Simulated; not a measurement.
# HfTa: equation of state with PBE

HfTa:

```
Ta Hf
1.0
     1.71275   -2.39960    0.00000
     1.71275    2.39960    0.00000
     0.00000    0.00000    4.84755
Ta Hf
1 1
Direct
  0.50000 0.50000 0.50000
  0.00000 0.00000 0.00000
```

The cell comes from a database or a generator and needn't be the stable form of this composition.

```yaml
Program: an electronic-structure code
Task: equation of state
Functional: PBE
Potentials_or_basis: built-in PAW
Cutoff: 420 eV
Density_cutoff: 1680 eV
k_mesh: 10 × 10 × 6
Occupations: fermi-dirac, width 0.05 eV
Spin: no spin polarisation
```

```json
{
  "Equilibrium volume": "20.02 Å³/atom",
  "Bulk modulus at fixed shape and positions": "140 GPa",
  "Pressure derivative of the bulk modulus": "3.7"
}
```

Energy against volume, from the lowest point:
```tsv
volume (Å³/atom)	energy (meV/atom)
18.728	40.55
19.126	18.71
19.525	5.44
19.923	0.00
20.321	1.66
20.720	9.81
21.118	23.86
```

All runs of the series together: 40 s on 2 threads of AMD EPYC 7R43 64-Core Processor (Zen 3), on a shared host.

Caveat: the cell was scaled at fixed shape and fractional positions, which overstates the stiffness of a crystal with free parameters, most of all of layers and chains. The run has no spin-orbit coupling, so splittings on Hf, Ta are missing.
